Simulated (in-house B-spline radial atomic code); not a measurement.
# F⁵⁺: ionisation energy by several methods

How far do functionals differ on the ionisation energy of F⁵⁺? Each run solves F⁵⁺ and then the next ion ([He] 2s1).

Program: in-house B-spline radial atomic code version 1. Level of theory: scalar-relativistic (X2C), several functionals, spin-polarised; spherical all-electron atom at the radial basis limit. These are calculated values, not measurements, unless marked.

## 1. What is computed

| Item | Value |
| --- | --- |
| element | fluorine (Z = 9) |
| charge | +5 |
| electrons | 4 |
| configuration | [He] 2s2 |
| nucleus | Fermi, rms radius 2.898 fm |

The outer shells:

[He] 2s2
```
[He] core
2s [↑↓]
```

Where spins are not typed, each open shell is filled with up spins first.

## 2. r2SCAN0

Input settings:

```ini
Z = 9
electrons = 4.0
configuration = [He] 2s2
hamiltonian = x2c
method = r2scan0
spin_polarised = True
nucleus = fermi
rms_radius = 2.8976
mass_number = 19
atomic_mass = 18.99840316207
speed_of_light = 137.035999084
```

## 3. OLYP

The settings differ from step 2 so:

```diff
@@ -4,3 +4,3 @@
 hamiltonian = x2c
-method = r2scan0
+method = optx,lyp
 spin_polarised = True
```

## 4. LC-ωPBE

The settings differ from step 3 so:

```diff
@@ -4,3 +4,3 @@
 hamiltonian = x2c
-method = optx,lyp
+method = lc_wpbe
 spin_polarised = True
```

## 5. r2SCAN

The settings differ from step 4 so:

```diff
@@ -4,3 +4,3 @@
 hamiltonian = x2c
-method = lc_wpbe
+method = r2scan
 spin_polarised = True
```

## 6. LDA (PW92)

The settings differ from step 5 so:

```diff
@@ -4,3 +4,3 @@
 hamiltonian = x2c
-method = r2scan
+method = lda,pw
 spin_polarised = True
```

## 7. AM05

The settings differ from step 6 so:

```diff
@@ -4,3 +4,3 @@
 hamiltonian = x2c
-method = lda,pw
+method = am05
 spin_polarised = True
```

## 8. fractional-occupation HF

The settings differ from step 7 so:

```diff
@@ -4,3 +4,3 @@
 hamiltonian = x2c
-method = am05
+method = hf,
 spin_polarised = True
```

## 9. RPBE

The settings differ from step 8 so:

```diff
@@ -4,3 +4,3 @@
 hamiltonian = x2c
-method = hf,
+method = rpbe,pbe
 spin_polarised = True
```

## 10. M06-L

The settings differ from step 9 so:

```diff
@@ -4,3 +4,3 @@
 hamiltonian = x2c
-method = rpbe,pbe
+method = m06l
 spin_polarised = True
```

## 11. M06-2X

The settings differ from step 10 so:

```diff
@@ -4,3 +4,3 @@
 hamiltonian = x2c
-method = m06l
+method = m062x
 spin_polarised = True
```

**Question.** The tabulated ionisation energy is 157.163 ± 0.00025 eV (measured; NIST Atomic Spectra Database). What does each method give, and which comes nearest?

The runs gave:

| method | rung | total energy (hartree) | ΔSCF (eV) | −ε highest (eV) | ΔSCF less tabulated (eV) |
| --- | --- | --- | --- | --- | --- |
| LDA (PW92) | LDA | -87.4862 | 155.17 | 143.56 (2s up) | -2.00 |
| OLYP | GGA | -88.1480 | 155.62 | 144.28 (2s up) | -1.54 |
| AM05 | GGA | -87.6262 | 154.96 | 143.57 (2s up) | -2.20 |
| RPBE | GGA | -88.1644 | 155.90 | 144.24 (2s up) | -1.26 |
| r2SCAN | meta-GGA | -88.0961 | 154.83 | 144.74 (2s up) | -2.33 |
| M06-L | meta-GGA | -88.1452 | 155.16 | 145.04 (2s up) | -2.00 |
| r2SCAN0 | global hybrid | -88.1037 | 154.95 | 147.35 (2s up) | -2.21 |
| M06-2X | global hybrid | -88.1770 | 156.14 | 149.94 (2s up) | -1.02 |
| LC-ωPBE | range-separated hybrid | -88.0787 | 155.85 | 149.86 (2s up) | -1.32 |
| fractional-occupation HF | Hartree-Fock | -88.0222 | 154.03 | 154.33 (2s up) | -3.13 |

The tabulated ionisation energy is 157.163 ± 0.00025 eV (measured; NIST Atomic Spectra Database). M06-2X comes nearest (-1.02 eV) and fractional-occupation HF is farthest (-3.13 eV, 2.0 %). Mean absolute error by rung (exchange-only levels left out): LDA 2.00 eV, GGA 1.67 eV, meta-GGA 2.16 eV, global hybrid 1.61 eV, range-separated hybrid 1.32 eV. For the semilocal functionals minus the highest level recovers only 93 % of their own ΔSCF value, a mark of self-interaction.

**Sources of the measured values.**

NIST Atomic Spectra Database reports: ionisation energy of F⁵⁺ 157.163 eV.

Run times: 10 timed runs behind this took 0.09 to 0.84 s of wall time each (median 0.14 s), on one thread (processor not recorded).
